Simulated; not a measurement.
# MoRh: a sublattice displacement scan

The task, for MoRh: measure how stiffly every Rh atom is held.

Method: DFT PBEsol, scalar-relativistic, plane waves, PAW.

### 1 Starting point

It takes space group P-6m2 (No. 187, hexagonal). Conventional cell: a = 2.795 Å, b = 2.795 Å, c = 4.437 Å, α = 90.00°, β = 90.00°, γ = 120.00°. Mo (site symmetry -6m2) is surrounded by 6 Rh at 2.74 Å and 6 Mo at 2.80 Å. Rh (site symmetry -6m2) is surrounded by 6 Mo at 2.74 Å and 6 Rh at 2.80 Å.

Coordinates:

```
CELL_PARAMETERS angstrom
2.79543 0.00000 0.00000
-1.39772 2.42092 0.00000
0.00000 0.00000 4.43737
ATOMIC_POSITIONS crystal
Mo 0.00000 0.00000 0.50000
Rh 0.33333 0.66667 0.00000
```

The structure comes from the Materials Project (structure only).

### 2 Probe: one point at the start

input.yaml reads:

```yaml
crystal:
  lattice:
    - [2.7954327564, 0.0, 0.0]
    - [-1.3977163782, 2.4209157816, 0.0]
    - [0.0, 0.0, 4.437367]
  atoms:
    - { symbol: Mo, position: [0.0, 0.0, 0.5] }
    - { symbol: Rh, position: [0.33333333, 0.66666667, 0.0] }
basis:
  ecutwfc: 420
kpoints:
  mp_grid: { grid: [9, 9, 4] }
hamiltonian:
  xc: pbesol
scf:
  occupations: { method: gaussian, width: 0.1 }
output:
  forces: true
  stress: true
  eigenvalues: true
```

Output, shortened:

```text
Warning: RAYON_NUM_THREADS=1 ignored (pool sized by the plan → 1); use --threads N
[...]
Pseudopotentials: kind: paw
Pseudopotential: Mo, paw, valence charge 14, recommended cutoff 420 eV (normal), Mo.paw
Pseudopotential: Rh, paw, valence charge 17, recommended cutoff 420 eV (normal), Rh.paw
Functional definition: PBEsol
[...]
Crystal: 2 atoms, lattice volume = 30.030 Å³
Basis set: ecut = 420 eV, 591 PW (Γ), exchange–correlation on 40×40×60 points (8 copies of the dense FFT grid, shifted against one another)
Bands: 20, of which v1, the nominal top of the filled ones, is band 16 counted from 1 (15 counted from 0)
Symmetry: 12 space group operations
Space group: P-6m2 (ITA 187), of the structure as read, at distance tolerance 3.1e-5 Å
k-points: 36 of 324 (time reversal used)
[...]
SCF iter   1: F=—  HF=-11236.404269 eV  |F-HF|=—  |Δ(HF+E_count)|=         —  Δρ=1.20e-2  dr2=1.60e-2  ethr=1.77e-3  ⟨swp⟩=4.8  Hψ=2884  notcnv=0
[...]
SCF iter   6: F=-11236.402299 eV  HF=-11236.402299 eV  |F-HF|=1.17e-8  |Δ(HF+E_count)|=   1.57e-8  Δρ=7.86e-6  dr2=1.53e-8  ethr=3.23e-10  ⟨swp⟩=5.4  Hψ=2768  notcnv=0
[...]
SCF converged after 6 iterations
Free energy (F): -11236.402299 eV
[...]
E sigma→0 (E₀):  -11236.397908 eV
Entropy (-TS):   -0.008783 eV (-4.391 meV/atom)
Fermi energy:    20.886245 eV
[...]
--- Forces (eV/Å), atoms counted from 1 ---
  atom   1  Mo     0.00000000     0.00000000     0.00000000
  atom   2  Rh     0.00000000     0.00000000     0.00000000
[...]
--- Stress (GPa, compression-positive) ---
      -13.221838       0.000000       0.000000
        0.000000     -13.221838       0.000000
        0.000000       0.000000     -11.516419
  P = ⅓ Tr σ = -12.6534 GPa (-126.534 kbar)
--- Band table (eV; the first three rows and the last of 36) ---
  k-point 0: bands = ["-57.7502", "-40.0325", "-25.7463", "-25.4140", "-25.4140", "-14.1865", "-13.4783", "-13.4783", "13.4509", "15.3954", "18.3095", "18.3095", "19.0372", "19.4497", "19.4497", "20.3370", "20.3370", "22.1694", "23.3146", "23.3146"]
[...]
```

Wall time 2.4 s (1 thread of an Arm CPU, shared host); peak memory 0.29 GiB.

The cell is taken as given, not relaxed at this level.

### 3 The undisturbed cell

input.yaml reads:

```yaml
crystal:
  lattice:
    - [2.7954327564, 0.0, 0.0]
    - [-1.3977163782, 2.4209157816, 0.0]
    - [0.0, 0.0, 4.437367]
  atoms:
    - { symbol: Mo, position: [0.0, 0.0, 0.5] }
    - { symbol: Rh, position: [0.3333333333, 0.6666666667, 0.0] }
basis:
  ecutwfc: 420
kpoints:
  mp_grid: { grid: [21, 21, 12] }
hamiltonian:
  xc: pbesol
scf:
  occupations: { method: gaussian, width: 0.15 }
output:
  forces: true
  stress: true
  eigenvalues: true
```

Output, shortened:

```text
Warning: RAYON_NUM_THREADS=1 ignored (pool sized by the plan → 1); use --threads N
[...]
[... 4 set-up lines as earlier in the session ...]
[...]
Crystal: 2 atoms, lattice volume = 30.030 Å³
Basis set: ecut = 420 eV, 591 PW (Γ), exchange–correlation on 40×40×60 points (8 copies of the dense FFT grid, shifted against one another)
Bands: 20, of which v1, the nominal top of the filled ones, is band 16 counted from 1 (15 counted from 0)
[... 2 set-up lines as earlier in the session ...]
k-points: 336 of 5292 (time reversal used)
[...]
SCF iter   1: F=—  HF=-11236.399336 eV  |F-HF|=—  |Δ(HF+E_count)|=         —  Δρ=1.10e-2  dr2=1.67e-2  ethr=1.77e-3  ⟨swp⟩=4.6  Hψ=26399  notcnv=0
[...]
SCF iter   6: F=-11236.397780 eV  HF=-11236.397780 eV  |F-HF|=9.95e-9  |Δ(HF+E_count)|=   2.11e-8  Δρ=7.16e-6  dr2=1.34e-8  ethr=3.23e-10  ⟨swp⟩=5.4  Hψ=25886  notcnv=0
[...]
SCF converged after 6 iterations
Free energy (F): -11236.397780 eV
[...]
E sigma→0 (E₀):  -11236.387479 eV
Entropy (-TS):   -0.020603 eV (-10.301 meV/atom)
Fermi energy:    20.837400 eV
[...]
--- Forces (eV/Å), atoms counted from 1 ---
  atom   1  Mo     0.00000000     0.00000000     0.00000000
  atom   2  Rh     0.00000000     0.00000000     0.00000000
[...]
--- Stress (GPa, compression-positive) ---
      -12.935108      -0.000000       0.000000
       -0.000000     -12.935108       0.000000
        0.000000       0.000000     -11.620443
  P = ⅓ Tr σ = -12.4969 GPa (-124.969 kbar)
--- Band table (eV; the first three rows and the last of 336) ---
  k-point 0: bands = ["-57.7430", "-40.0353", "-25.7471", "-25.4036", "-25.4036", "-14.1841", "-13.4836", "-13.4836", "13.4516", "15.3958", "18.3186", "18.3186", "19.0370", "19.4529", "19.4529", "20.3322", "20.3322", "22.1686", "23.3136", "23.3136"]
[...]
```

Wall time 17 s (1 thread of an Arm CPU, shared host); peak memory 0.47 GiB.

Reference values: F = -11236.3978 eV; pressure -12.50 GPa; largest force 0.000 eV/Å; gap on the mesh none (metal).

### 4 The scan: a sublattice displacement scan

Every Rh atom is moved by x along the Cartesian unit vector (0.000, 0.000, 1.000); the cell and all other atoms stay fixed. Forces below are components along that vector, summed over the moved atoms.

### 5 Point x = -0.500 Å

input.yaml: that of step 3 with these lines changed.

```diff
@@ -7,3 +7,3 @@
     - { symbol: Mo, position: [0.0, 0.0, 0.5] }
-    - { symbol: Rh, position: [0.3333333333, 0.6666666667, 0.0] }
+    - { symbol: Rh, position: [0.3333333333, 0.6666666667, -0.1126794335] }
 basis:
```

Output, shortened:

```text
Warning: RAYON_NUM_THREADS=1 ignored (pool sized by the plan → 1); use --threads N
[...]
[... 4 set-up lines as earlier in the session ...]
[...]
Crystal: 2 atoms, lattice volume = 30.030 Å³
Basis set: ecut = 420 eV, 591 PW (Γ), exchange–correlation on 40×40×60 points (8 copies of the dense FFT grid, shifted against one another)
Bands: 20, of which v1, the nominal top of the filled ones, is band 16 counted from 1 (15 counted from 0)
Symmetry: 6 space group operations
Space group: P3m1 (ITA 156), of the structure as read, at distance tolerance 3.1e-5 Å
k-points: 521 of 5292 (time reversal used)
[...]
SCF iter   1: F=—  HF=-11235.264241 eV  |F-HF|=—  |Δ(HF+E_count)|=         —  Δρ=1.57e-2  dr2=9.81e-2  ethr=1.77e-3  ⟨swp⟩=5.3  Hψ=44449  notcnv=0
[...]
SCF iter   7: F=-11235.250987 eV  HF=-11235.250987 eV  |F-HF|=9.30e-10  |Δ(HF+E_count)|=   1.12e-8  Δρ=1.68e-5  dr2=2.82e-8  ethr=3.23e-10  ⟨swp⟩=6.1  Hψ=43798  notcnv=0
[...]
SCF converged after 7 iterations
Free energy (F): -11235.250987 eV
[...]
E sigma→0 (E₀):  -11235.244925 eV
Entropy (-TS):   -0.012124 eV (-6.062 meV/atom)
Fermi energy:    21.081157 eV
[...]
--- Forces (eV/Å), atoms counted from 1 ---
  atom   1  Mo    -0.00000000    -0.00000000    -5.91465939
  atom   2  Rh     0.00000000     0.00000000     5.91464756
[...]
--- Stress (GPa, compression-positive) ---
       14.133721       0.000000      -0.000000
       -0.000000      14.133721      -0.000000
       -0.000000       0.000000      32.307817
  P = ⅓ Tr σ = 20.1918 GPa (201.918 kbar)
--- Band table (eV; the first three rows and the last of 521) ---
  k-point 0: bands = ["-57.8640", "-39.9526", "-25.9894", "-25.5533", "-25.5533", "-14.1339", "-13.4468", "-13.4468", "13.6234", "14.6407", "17.4688", "17.4688", "17.9423", "17.9423", "19.1972", "21.3227", "21.3227", "23.7932", "24.0167", "24.0167"]
[...]
```

Wall time 31 s (1 thread of an Arm CPU, shared host); peak memory 0.56 GiB.

### 6 x = 0.375 Å

input.yaml: that of step 5 with these lines changed.

```diff
@@ -7,3 +7,3 @@
     - { symbol: Mo, position: [0.0, 0.0, 0.5] }
-    - { symbol: Rh, position: [0.3333333333, 0.6666666667, -0.1126794335] }
+    - { symbol: Rh, position: [0.3333333333, 0.6666666667, 0.0845095752] }
 basis:
```

Output, shortened:

```text
Warning: RAYON_NUM_THREADS=1 ignored (pool sized by the plan → 1); use --threads N
[...]
[... 4 set-up lines as earlier in the session ...]
[...]
Crystal: 2 atoms, lattice volume = 30.030 Å³
Basis set: ecut = 420 eV, 591 PW (Γ), exchange–correlation on 40×40×60 points (8 copies of the dense FFT grid, shifted against one another)
Bands: 20, of which v1, the nominal top of the filled ones, is band 16 counted from 1 (15 counted from 0)
[... 2 set-up lines as earlier in the session ...]
k-points: 521 of 5292 (time reversal used)
[...]
SCF iter   1: F=—  HF=-11235.848367 eV  |F-HF|=—  |Δ(HF+E_count)|=         —  Δρ=1.33e-2  dr2=3.82e-2  ethr=1.77e-3  ⟨swp⟩=5.2  Hψ=43283  notcnv=0
[...]
SCF iter   7: F=-11235.842871 eV  HF=-11235.842871 eV  |F-HF|=7.07e-8  |Δ(HF+E_count)|=   4.81e-7  Δρ=1.37e-5  dr2=8.78e-8  ethr=3.23e-10  ⟨swp⟩=4.1  Hψ=44537  notcnv=0
[...]
SCF converged after 7 iterations
Free energy (F): -11235.842871 eV
[...]
E sigma→0 (E₀):  -11235.834968 eV
Entropy (-TS):   -0.015806 eV (-7.903 meV/atom)
Fermi energy:    20.975163 eV
[...]
--- Forces (eV/Å), atoms counted from 1 ---
  atom   1  Mo     0.00000000    -0.00000000     3.66209383
  atom   2  Rh    -0.00000000     0.00000000    -3.66208067
[...]
--- Stress (GPa, compression-positive) ---
        1.116217       0.000000      -0.000000
       -0.000000       1.116217       0.000000
       -0.000000       0.000000      14.561826
  P = ⅓ Tr σ = 5.5981 GPa (55.981 kbar)
--- Band table (eV; the first three rows and the last of 521) ---
  k-point 0: bands = ["-57.8080", "-39.9708", "-25.8897", "-25.4795", "-25.4795", "-14.1407", "-13.4453", "-13.4453", "13.5547", "14.9659", "17.8594", "17.8594", "18.4913", "18.4913", "19.1351", "20.9889", "20.9889", "23.0773", "23.7010", "23.7010"]
[...]
```

Run time: 31 s. Hardware: 1 thread of an Arm CPU, shared host; peak memory 0.56 GiB.

### 7 x = -0.250 Å

input.yaml: that of step 6 with these lines changed.

```diff
@@ -7,3 +7,3 @@
     - { symbol: Mo, position: [0.0, 0.0, 0.5] }
-    - { symbol: Rh, position: [0.3333333333, 0.6666666667, 0.0845095752] }
+    - { symbol: Rh, position: [0.3333333333, 0.6666666667, -0.0563397168] }
 basis:
```

Output, shortened:

```text
Warning: RAYON_NUM_THREADS=1 ignored (pool sized by the plan → 1); use --threads N
[...]
[... 4 set-up lines as earlier in the session ...]
[...]
Crystal: 2 atoms, lattice volume = 30.030 Å³
Basis set: ecut = 420 eV, 591 PW (Γ), exchange–correlation on 40×40×60 points (8 copies of the dense FFT grid, shifted against one another)
Bands: 20, of which v1, the nominal top of the filled ones, is band 16 counted from 1 (15 counted from 0)
[... 2 set-up lines as earlier in the session ...]
k-points: 521 of 5292 (time reversal used)
[...]
SCF iter   1: F=—  HF=-11236.190070 eV  |F-HF|=—  |Δ(HF+E_count)|=         —  Δρ=1.22e-2  dr2=1.76e-2  ethr=1.77e-3  ⟨swp⟩=4.7  Hψ=41634  notcnv=0
[...]
SCF iter   7: F=-11236.187485 eV  HF=-11236.187485 eV  |F-HF|=1.95e-9  |Δ(HF+E_count)|=   1.46e-8  Δρ=5.11e-6  dr2=3.95e-9  ethr=2.73e-10  ⟨swp⟩=2.1  Hψ=34965  notcnv=0
[...]
SCF converged after 7 iterations
Free energy (F): -11236.187485 eV
[...]
E sigma→0 (E₀):  -11236.178723 eV
Entropy (-TS):   -0.017524 eV (-8.762 meV/atom)
Fermi energy:    20.910349 eV
[...]
--- Forces (eV/Å), atoms counted from 1 ---
  atom   1  Mo    -0.00000000     0.00000000    -1.93869261
  atom   2  Rh     0.00000000     0.00000000     1.93870814
[...]
--- Stress (GPa, compression-positive) ---
       -7.109024      -0.000000      -0.000000
        0.000000      -7.109024      -0.000000
       -0.000000       0.000000       0.461479
  P = ⅓ Tr σ = -4.5855 GPa (-45.855 kbar)
--- Band table (eV; the first three rows and the last of 521) ---
  k-point 0: bands = ["-57.7778", "-39.9993", "-25.8175", "-25.4418", "-25.4418", "-14.1584", "-13.4592", "-13.4592", "13.4987", "15.2037", "18.1168", "18.1168", "18.9506", "18.9506", "19.0823", "20.6933", "20.6933", "22.5688", "23.4832", "23.4832"]
[...]
```

It took 36 s on 1 thread of an Arm CPU, shared host; peak memory 0.57 GiB.

### 8 All points together

All points in order; energies are free energies above the reference cell:

| x (Å) | ΔE (meV/cell) | force on the moved atoms (eV/Å) | pressure (GPa) |
| --- | --- | --- | --- |
| -0.500 | 1146.8 | 5.915 | 20.2 |
| -0.250 | 210.3 | 1.939 | -4.6 |
| 0.000 | 0.0 | 0.000 | -12.5 |
| 0.375 | 554.9 | -3.662 | 5.6 |

### 9 Summary of results

| quantity | value |
| --- | --- |
| force constant along x, from the points at -0.250, 0 and 0.375 Å | 8.56 eV/Å² |

In words: The step of 0.38 Å is wide, so anharmonic terms mix in. No sampled point lies below the undisturbed cell.
